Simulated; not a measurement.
# Sn: how settings move the results

Aim, for Sn: test the mixing step, then sweep the length of the Broyden history.

Computed with an electronic-structure code (DFT r2SCAN, scalar-relativistic, plane waves, PAW, unless a step's input says otherwise).

2 further runs of the same task are left out: 1 for a broken database entry, 1 set aside as unsound or not needed. Runs told in other sessions of the task aren't counted.

## 1. The system as given

The structure is tetragonal, space group I4/mmm (No. 139). Conventional cell: a = 3.182 Å, b = 3.182 Å, c = 5.831 Å, α = 90.00°, β = 90.00°, γ = 90.00°. Sn (site symmetry 4/mmm) has 4 Sn at 3.18 Å in its first shell of neighbours.

Structure file:

```xyz
1
Lattice="-1.5908 1.5908 2.9156 1.5908 -1.5908 2.9156 1.5908 1.5908 -2.9156" Properties=species:S:1:pos:R:3 pbc="T T T"
Sn    0.0000    0.0000    0.0000
```

The structure comes from the Crystallography Open Database; it is used as listed.

## 2. The base input

Input file input.yaml:

```yaml
crystal:
  lattice:
    - [-1.59075, 1.59075, 2.91565]
    - [1.59075, -1.59075, 2.91565]
    - [1.59075, 1.59075, -2.91565]
  atoms:
    - { symbol: Sn, position: [0.0, 0.0, 0.0] }
basis:
  ecutwfc: 500
kpoints:
  mp_grid: { grid: [18, 18, 18] }
hamiltonian:
  xc: r2scan
scf:
  occupations: { method: gaussian, width: 0.1 }
output:
  forces: true
  stress: true
  eigenvalues: true
  populations: true
```

It was run beforehand and gave: -6038.3615 eV/atom at zero smearing, pressure -2.79 GPa, largest force 0.000 eV/Å, no gap on the mesh, in 6 SCF cycles and 46 s.

## 3. Mixing step set to 0.02

Edit input.yaml of step 2 so:

```diff
@@ -15,2 +15,6 @@
   occupations: { method: gaussian, width: 0.1 }
+  mixing: { beta: 0.02 }
+  max_iter: 120
+  lower_state_search: "off"
+  initial_density: { chi_scale: 0, normalization: atom }
 output:
@@ -19,2 +23 @@
   eigenvalues: true
-  populations: true
```

Command:

```sh
$ dft run input.yaml --threads 1 --pin off --max-ram 2560MiB --backend cpu --events-out ev --progress --plain --runs-dir out
```

Log (excerpt; [...] marks lines left out):

```text
Warning: RAYON_NUM_THREADS=1 ignored (pool sized by the plan → 1); use --threads N
[...]
Pseudopotentials: kind: paw
Pseudopotential: Sn, paw, valence charge 14, recommended cutoff 500 eV (meta_gga), Sn.paw
Functional definition: r2SCAN
[...]
Crystal: 1 atoms, lattice volume = 29.512 Å³
Basis set: ecut = 500 eV, 755 PW (Γ), exchange–correlation on 108×108×108 points (64 copies of the dense FFT grid, shifted against one another)
Bands: 11, of which v1, the nominal top of the filled ones, is band 7 counted from 1 (6 counted from 0)
Symmetry: 16 space group operations
Space group: I4/mmm (ITA 139), of the structure as read, at distance tolerance 3.1e-5 Å
k-points: 480 of 5832
[...]
SCF iter   1: F=-6038.356100 eV  HF=-6038.350549 eV  |F-HF|=5.55e-3  |Δ(HF+E_count)|=         —  Δρ=1.15e-2  dr2=3.77e-2  dr2_τ=2.64e-4  ethr=2.66e-4  ⟨swp⟩=1.0  Hψ=40169  notcnv=0
[...]
SCF iter   8: F=-6038.362824 eV  HF=-6038.362824 eV  |F-HF|=1.13e-7  |Δ(HF+E_count)|=   1.55e-6  Δρ=1.26e-5  dr2=4.82e-8  dr2_τ=2.07e-10  ethr=7.14e-10  ⟨swp⟩=6.5  Hψ=25570  notcnv=0
[...]
SCF converged after 8 iterations
Free energy (F): -6038.362824 eV
[...]
E sigma→0 (E₀):  -6038.361507 eV
Entropy (-TS):   -0.002633 eV (-2.633 meV/atom)
Fermi energy:    9.660769 eV
[...]
--- Forces (eV/Å), atoms counted from 1 ---
  atom   1  Sn    -0.00000000     0.00000000    -0.00000000
[...]
--- Stress (GPa, compression-positive) ---
       -2.378235       0.000000       0.000000
        0.000000      -2.378235       0.000000
        0.000000       0.000000      -3.620413
  P = ⅓ Tr σ = -2.7923 GPa (-27.923 kbar)
--- Band table (eV; the first three rows and the last of 480) ---
  k-point 0: bands = ["-12.7643", "-12.6872", "-12.5907", "-12.5907", "-12.4909", "-1.4766", "15.6980", "17.3340", "17.3340", "20.8190", "21.0663"]
[...]
```

Run time: 42 s. Hardware: 1 thread of Intel Xeon at 2.50GHz (Skylake/Cascade Lake), shared host; peak memory 0.54 GiB.

Result: -6038.3615 eV/atom at zero smearing, pressure -2.79 GPa and no gap on the mesh.

## 4. Mixing step: 0.05

Edit input.yaml of step 3 so:

```diff
@@ -15,3 +15,3 @@
   occupations: { method: gaussian, width: 0.1 }
-  mixing: { beta: 0.02 }
+  mixing: { beta: 0.05 }
   max_iter: 120
```

Command:

```sh
$ dft run input.yaml --threads 1 --pin off --max-ram 2560MiB --backend cpu --events-out ev --progress --plain --runs-dir out
```

Log (excerpt; [...] marks lines left out):

```text
Warning: RAYON_NUM_THREADS=1 ignored (pool sized by the plan → 1); use --threads N
[...]
Pseudopotentials: kind: paw
Pseudopotential: Sn, paw, valence charge 14, recommended cutoff 500 eV (meta_gga), Sn.paw
Functional definition: r2SCAN
[...]
Crystal: 1 atoms, lattice volume = 29.512 Å³
Basis set: ecut = 500 eV, 755 PW (Γ), exchange–correlation on 108×108×108 points (64 copies of the dense FFT grid, shifted against one another)
Bands: 11, of which v1, the nominal top of the filled ones, is band 7 counted from 1 (6 counted from 0)
Symmetry: 16 space group operations
Space group: I4/mmm (ITA 139), of the structure as read, at distance tolerance 3.1e-5 Å
k-points: 480 of 5832
[...]
SCF iter   1: F=-6038.356100 eV  HF=-6038.350549 eV  |F-HF|=5.55e-3  |Δ(HF+E_count)|=         —  Δρ=1.15e-2  dr2=3.77e-2  dr2_τ=2.64e-4  ethr=2.66e-4  ⟨swp⟩=1.0  Hψ=40169  notcnv=0
[...]
SCF iter   8: F=-6038.362824 eV  HF=-6038.362824 eV  |F-HF|=5.92e-8  |Δ(HF+E_count)|=   7.23e-7  Δρ=9.93e-6  dr2=3.40e-8  dr2_τ=1.55e-10  ethr=7.14e-10  ⟨swp⟩=6.8  Hψ=25322  notcnv=0
[...]
SCF converged after 8 iterations
Free energy (F): -6038.362824 eV
[...]
E sigma→0 (E₀):  -6038.361508 eV
Entropy (-TS):   -0.002633 eV (-2.633 meV/atom)
Fermi energy:    9.660796 eV
[...]
--- Forces (eV/Å), atoms counted from 1 ---
  atom   1  Sn     0.00000000    -0.00000000     0.00000000
[...]
--- Stress (GPa, compression-positive) ---
       -2.378389       0.000000       0.000000
        0.000000      -2.378389       0.000000
        0.000000       0.000000      -3.620611
  P = ⅓ Tr σ = -2.7925 GPa (-27.925 kbar)
--- Band table (eV; the first three rows and the last of 480) ---
  k-point 0: bands = ["-12.7643", "-12.6872", "-12.5907", "-12.5907", "-12.4909", "-1.4765", "15.6979", "17.3340", "17.3340", "20.8190", "21.0663"]
[...]
```

It took 45 s on 1 thread of Intel Xeon at 2.50GHz (Skylake/Cascade Lake), shared host; peak memory 0.54 GiB.

Read-out: -6038.3615 eV/atom at zero smearing, pressure -2.79 GPa and no gap on the mesh.

## 5. Mixing step: 0.2

Edit input.yaml of step 4 so:

```diff
@@ -15,3 +15,3 @@
   occupations: { method: gaussian, width: 0.1 }
-  mixing: { beta: 0.05 }
+  mixing: { beta: 0.2 }
   max_iter: 120
```

Command:

```sh
$ dft run input.yaml --threads 1 --pin off --max-ram 2560MiB --backend cpu --events-out ev --progress --plain --runs-dir out
```

Log (excerpt; [...] marks lines left out):

```text
Warning: RAYON_NUM_THREADS=1 ignored (pool sized by the plan → 1); use --threads N
[...]
Pseudopotentials: kind: paw
Pseudopotential: Sn, paw, valence charge 14, recommended cutoff 500 eV (meta_gga), Sn.paw
Functional definition: r2SCAN
[...]
Crystal: 1 atoms, lattice volume = 29.512 Å³
Basis set: ecut = 500 eV, 755 PW (Γ), exchange–correlation on 108×108×108 points (64 copies of the dense FFT grid, shifted against one another)
Bands: 11, of which v1, the nominal top of the filled ones, is band 7 counted from 1 (6 counted from 0)
Symmetry: 16 space group operations
Space group: I4/mmm (ITA 139), of the structure as read, at distance tolerance 3.1e-5 Å
k-points: 480 of 5832
[...]
SCF iter   1: F=-6038.356100 eV  HF=-6038.350549 eV  |F-HF|=5.55e-3  |Δ(HF+E_count)|=         —  Δρ=1.15e-2  dr2=3.77e-2  dr2_τ=2.64e-4  ethr=2.66e-4  ⟨swp⟩=1.0  Hψ=40169  notcnv=0
[...]
SCF iter   7: F=-6038.362824 eV  HF=-6038.362824 eV  |F-HF|=4.72e-8  |Δ(HF+E_count)|=   2.48e-6  Δρ=1.31e-5  dr2=6.79e-8  dr2_τ=3.28e-10  ethr=7.14e-10  ⟨swp⟩=4.7  Hψ=27935  notcnv=0
[...]
SCF converged after 7 iterations
Free energy (F): -6038.362824 eV
[...]
E sigma→0 (E₀):  -6038.361508 eV
Entropy (-TS):   -0.002633 eV (-2.633 meV/atom)
Fermi energy:    9.660866 eV
[...]
--- Forces (eV/Å), atoms counted from 1 ---
  atom   1  Sn     0.00000000     0.00000000     0.00000000
[...]
--- Stress (GPa, compression-positive) ---
       -2.378808      -0.000000       0.000000
       -0.000000      -2.378808       0.000000
        0.000000       0.000000      -3.621144
  P = ⅓ Tr σ = -2.7929 GPa (-27.929 kbar)
--- Band table (eV; the first three rows and the last of 480) ---
  k-point 0: bands = ["-12.7641", "-12.6871", "-12.5906", "-12.5906", "-12.4908", "-1.4764", "15.6977", "17.3341", "17.3341", "20.8193", "21.0662"]
[...]
```

Wall time 42 s (1 thread of Intel Xeon at 2.50GHz (Skylake/Cascade Lake), shared host); peak memory 0.55 GiB.

Read-out: -6038.3615 eV/atom at zero smearing, pressure -2.79 GPa and no gap on the mesh.

## 6. Mixing step: 0.6

Edit input.yaml of step 5 so:

```diff
@@ -15,3 +15,3 @@
   occupations: { method: gaussian, width: 0.1 }
-  mixing: { beta: 0.2 }
+  mixing: { beta: 0.6 }
   max_iter: 120
```

Command:

```sh
$ dft run input.yaml --threads 1 --pin off --max-ram 2560MiB --backend cpu --events-out ev --progress --plain --runs-dir out
```

Log (excerpt; [...] marks lines left out):

```text
Warning: RAYON_NUM_THREADS=1 ignored (pool sized by the plan → 1); use --threads N
[...]
Pseudopotentials: kind: paw
Pseudopotential: Sn, paw, valence charge 14, recommended cutoff 500 eV (meta_gga), Sn.paw
Functional definition: r2SCAN
[...]
Crystal: 1 atoms, lattice volume = 29.512 Å³
Basis set: ecut = 500 eV, 755 PW (Γ), exchange–correlation on 108×108×108 points (64 copies of the dense FFT grid, shifted against one another)
Bands: 11, of which v1, the nominal top of the filled ones, is band 7 counted from 1 (6 counted from 0)
Symmetry: 16 space group operations
Space group: I4/mmm (ITA 139), of the structure as read, at distance tolerance 3.1e-5 Å
k-points: 480 of 5832
[...]
SCF iter   1: F=-6038.356100 eV  HF=-6038.350549 eV  |F-HF|=5.55e-3  |Δ(HF+E_count)|=         —  Δρ=1.15e-2  dr2=3.77e-2  dr2_τ=2.64e-4  ethr=2.66e-4  ⟨swp⟩=1.0  Hψ=40169  notcnv=0
[...]
SCF iter   6: F=-6038.362824 eV  HF=-6038.362824 eV  |F-HF|=8.39e-8  |Δ(HF+E_count)|=   6.01e-6  Δρ=1.62e-5  dr2=9.43e-8  dr2_τ=5.87e-10  ethr=7.14e-10  ⟨swp⟩=4.7  Hψ=28578  notcnv=0
[...]
SCF converged after 6 iterations
Free energy (F): -6038.362824 eV
[...]
E sigma→0 (E₀):  -6038.361508 eV
Entropy (-TS):   -0.002633 eV (-2.633 meV/atom)
Fermi energy:    9.660850 eV
[...]
--- Forces (eV/Å), atoms counted from 1 ---
  atom   1  Sn     0.00000000     0.00000000     0.00000000
[...]
--- Stress (GPa, compression-positive) ---
       -2.378915       0.000000       0.000000
        0.000000      -2.378915       0.000000
       -0.000000      -0.000000      -3.621017
  P = ⅓ Tr σ = -2.7929 GPa (-27.929 kbar)
--- Band table (eV; the first three rows and the last of 480) ---
  k-point 0: bands = ["-12.7643", "-12.6872", "-12.5908", "-12.5908", "-12.4909", "-1.4764", "15.6975", "17.3341", "17.3341", "20.8193", "21.0660"]
[...]
```

Wall time 38 s (1 thread of Intel Xeon at 2.50GHz (Skylake/Cascade Lake), shared host); peak memory 0.54 GiB.

Read-out: -6038.3615 eV/atom at zero smearing, pressure -2.79 GPa and no gap on the mesh.

## 7. Mixing step set to 0.8

Edit input.yaml of step 6 so:

```diff
@@ -15,3 +15,3 @@
   occupations: { method: gaussian, width: 0.1 }
-  mixing: { beta: 0.6 }
+  mixing: { beta: 0.8 }
   max_iter: 120
```

Command:

```sh
$ dft run input.yaml --threads 1 --pin off --max-ram 2560MiB --backend cpu --events-out ev --progress --plain --runs-dir out
```

Log (excerpt; [...] marks lines left out):

```text
Warning: RAYON_NUM_THREADS=1 ignored (pool sized by the plan → 1); use --threads N
[...]
Pseudopotentials: kind: paw
Pseudopotential: Sn, paw, valence charge 14, recommended cutoff 500 eV (meta_gga), Sn.paw
Functional definition: r2SCAN
[...]
Crystal: 1 atoms, lattice volume = 29.512 Å³
Basis set: ecut = 500 eV, 755 PW (Γ), exchange–correlation on 108×108×108 points (64 copies of the dense FFT grid, shifted against one another)
Bands: 11, of which v1, the nominal top of the filled ones, is band 7 counted from 1 (6 counted from 0)
Symmetry: 16 space group operations
Space group: I4/mmm (ITA 139), of the structure as read, at distance tolerance 3.1e-5 Å
k-points: 480 of 5832
[...]
SCF iter   1: F=-6038.356100 eV  HF=-6038.350549 eV  |F-HF|=5.55e-3  |Δ(HF+E_count)|=         —  Δρ=1.15e-2  dr2=3.77e-2  dr2_τ=2.64e-4  ethr=2.66e-4  ⟨swp⟩=1.0  Hψ=40169  notcnv=0
[...]
SCF iter   7: F=-6038.362824 eV  HF=-6038.362824 eV  |F-HF|=8.93e-9  |Δ(HF+E_count)|=   1.84e-7  Δρ=4.85e-6  dr2=8.11e-9  dr2_τ=8.22e-11  ethr=7.14e-10  ⟨swp⟩=6.6  Hψ=24218  notcnv=0
[...]
SCF converged after 7 iterations
Free energy (F): -6038.362824 eV
[...]
E sigma→0 (E₀):  -6038.361508 eV
Entropy (-TS):   -0.002633 eV (-2.633 meV/atom)
Fermi energy:    9.660795 eV
[...]
--- Forces (eV/Å), atoms counted from 1 ---
  atom   1  Sn    -0.00000000     0.00000000     0.00000000
[...]
--- Stress (GPa, compression-positive) ---
       -2.378113       0.000000       0.000000
        0.000000      -2.378113      -0.000000
        0.000000       0.000000      -3.620469
  P = ⅓ Tr σ = -2.7922 GPa (-27.922 kbar)
--- Band table (eV; the first three rows and the last of 480) ---
  k-point 0: bands = ["-12.7643", "-12.6871", "-12.5907", "-12.5907", "-12.4909", "-1.4765", "15.6978", "17.3340", "17.3340", "20.8192", "21.0662"]
[...]
```

It took 35 s on 1 thread of Intel Xeon at 2.50GHz (Skylake/Cascade Lake), shared host; peak memory 0.54 GiB.

This run gives -6038.3615 eV/atom at zero smearing, pressure -2.79 GPa and no gap on the mesh.

(Part 1 of 2 ends here.)
